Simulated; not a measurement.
**ThAu2 (P6/mmm): comparison of functionals at one structure from a Python script**

How far apart do the functionals lie for ThAu2 (P6/mmm) at one structure? Aim: a comparison of functionals at one structure, for ThAu2 (P6/mmm), run from a script.

Program: the Python package of the program. The levels of theory stand in the script. These are calculated values, not measurements.

## 1. Starting point

The structure is hexagonal, space group P6/mmm (No. 191). Conventional cell: a = 4.747 Å, b = 4.747 Å, c = 3.421 Å, α = 90.00°, β = 90.00°, γ = 120.00°. Around Th (site symmetry 6/mmm) lie 12 Au at 3.23 Å and 2 Th at 3.42 Å. Au (site symmetry -6m2) has 3 Au at 2.74 Å as nearest neighbours.

The script holds or builds the structure itself.

## 2. The script

The input, xc_thau2.py:

```python
"""One structure of ThAu2 under several functionals."""

import dft

lattice = dft.Lattice.of(
    [4.747, 0.0, 0.0],
    [-2.3735, 4.111023, 0.0],
    [0.0, 0.0, 3.421],
)
sites = [
    ("Th", [0.0, 0.0, 0.0]),
    ("Au", [1 / 3, 2 / 3, 0.5]),
    ("Au", [2 / 3, 1 / 3, 0.5]),
]
cell = dft.Crystal(lattice=lattice)
for symbol, position in sites:
    cell = cell.atom(symbol, position)

job = cell.calculation()
job = job.basis(450)
job = job.kpoints(length=26)
job = job.occupations("cold", width=0.15)
job = job.forces().stress()

rows = []
for value in ["pbesol", "lda", "blyp"]:
    summary = job.functional(value).run(threads=1).report
    rows.append((value, summary["free_energy_ev"] / len(summary["lattice"]["sites"]), summary["n_iterations"], sum(summary["stress_gpa"][i][i] for i in range(3)) / 3, max(abs(f) for row in summary["forces_ev_ang"] for f in row), summary["n_kpoints"]))

print("  functional   F/atom (eV)    iterations       P (GPa)  max component (eV/A)      k-points")
for row in rows:
    print(f"{str(row[0]):>12s}  {row[1]:12.5f}  {row[2]:12d}  {row[3]:12.3f}  {row[4]:20.4f}  {row[5]:12d}")
```

## 3. The calls as engine input

The engine receives this input (first run):

```yaml
crystal:
  lattice:
    - [4.747, 0.0, 0.0]
    - [-2.3735, 4.111023, 0.0]
    - [0.0, 0.0, 3.421]
  atoms:
    - { symbol: Th, position: [0.0, 0.0, 0.0] }
    - { symbol: Au, position: [0.3333333333333333, 0.6666666666666666, 0.5] }
    - { symbol: Au, position: [0.6666666666666666, 0.3333333333333333, 0.5] }
basis:
  ecutwfc: 450.0
kpoints:
  mp_grid:
    grid: [6, 6, 8]
hamiltonian:
  xc: pbesol
scf:
  occupations:
    method: cold
    width: 0.15
output:
  forces: true
  stress: true
```

## 4. The run

The run is started by

```console
python xc_thau2.py
```

Standard output:

```text
  functional   F/atom (eV)    iterations       P (GPa)  max component (eV/A)      k-points
      pbesol  -13024.17058             6        -1.473                0.0000            35
         lda  -12868.16803             6        -4.394                0.0000            35
        blyp  -13206.53512             7        12.138                0.0000            35
```

Wall time 10 s (1 thread of Arm Neoverse V2, shared host); peak memory 0.45 GiB.

## 5. What changed from run to run

The engine's inputs for the other runs:

Run 2, against run 1:

```diff
@@ -16 +16 @@
-  xc: pbesol
+  xc: lda
```

Run 3, against run 1:

```diff
@@ -16 +16 @@
-  xc: pbesol
+  xc: blyp
```

## 6. The engine's runs

One row for each of the 3 runs:

| run | functional | energy (eV/atom) | pressure (GPa) | SCF cycles | CPU time (s) |
| --- | --- | --- | --- | --- | --- |
| 1 | pbesol | -13024.1706 | -1.47 | 6 | 3.1 |
| 2 | lda | -12868.1680 | -4.39 | 6 | 3 |
| 3 | blyp | -13206.5351 | 12.14 | 7 | 3.2 |

Energies are free energies F = E - TS of the smeared occupations. Totals hang on method, basis and potentials, so only like runs compare.

## 7. Results

```
             quantity                          value
        runs compared                              3
pressure at this cell  -4.4 (lda) to 12.1 GPa (blyp)
```

What this shows: From lowest to highest: LDA (-4.4 GPa), PBEsol (-1.5 GPa) and BLYP (12.1 GPa). At a fixed cell a lower pressure usually means a smaller equilibrium volume, so LDA prefers the smallest cell and BLYP the largest. Caveats:
- For a metal this k-point mesh is coarse: on a finer one energies can move by several to tens of meV an atom and pressures by half a GPa or more, differences at one mesh by less.
- Forces vanish by symmetry here and test nothing.
- Pressure is positive in compression.
- Spin-orbit coupling, which matters for elements this heavy, is left out.
- Total energies of different functionals can't be compared; pressures, moments and gaps at this one structure can.
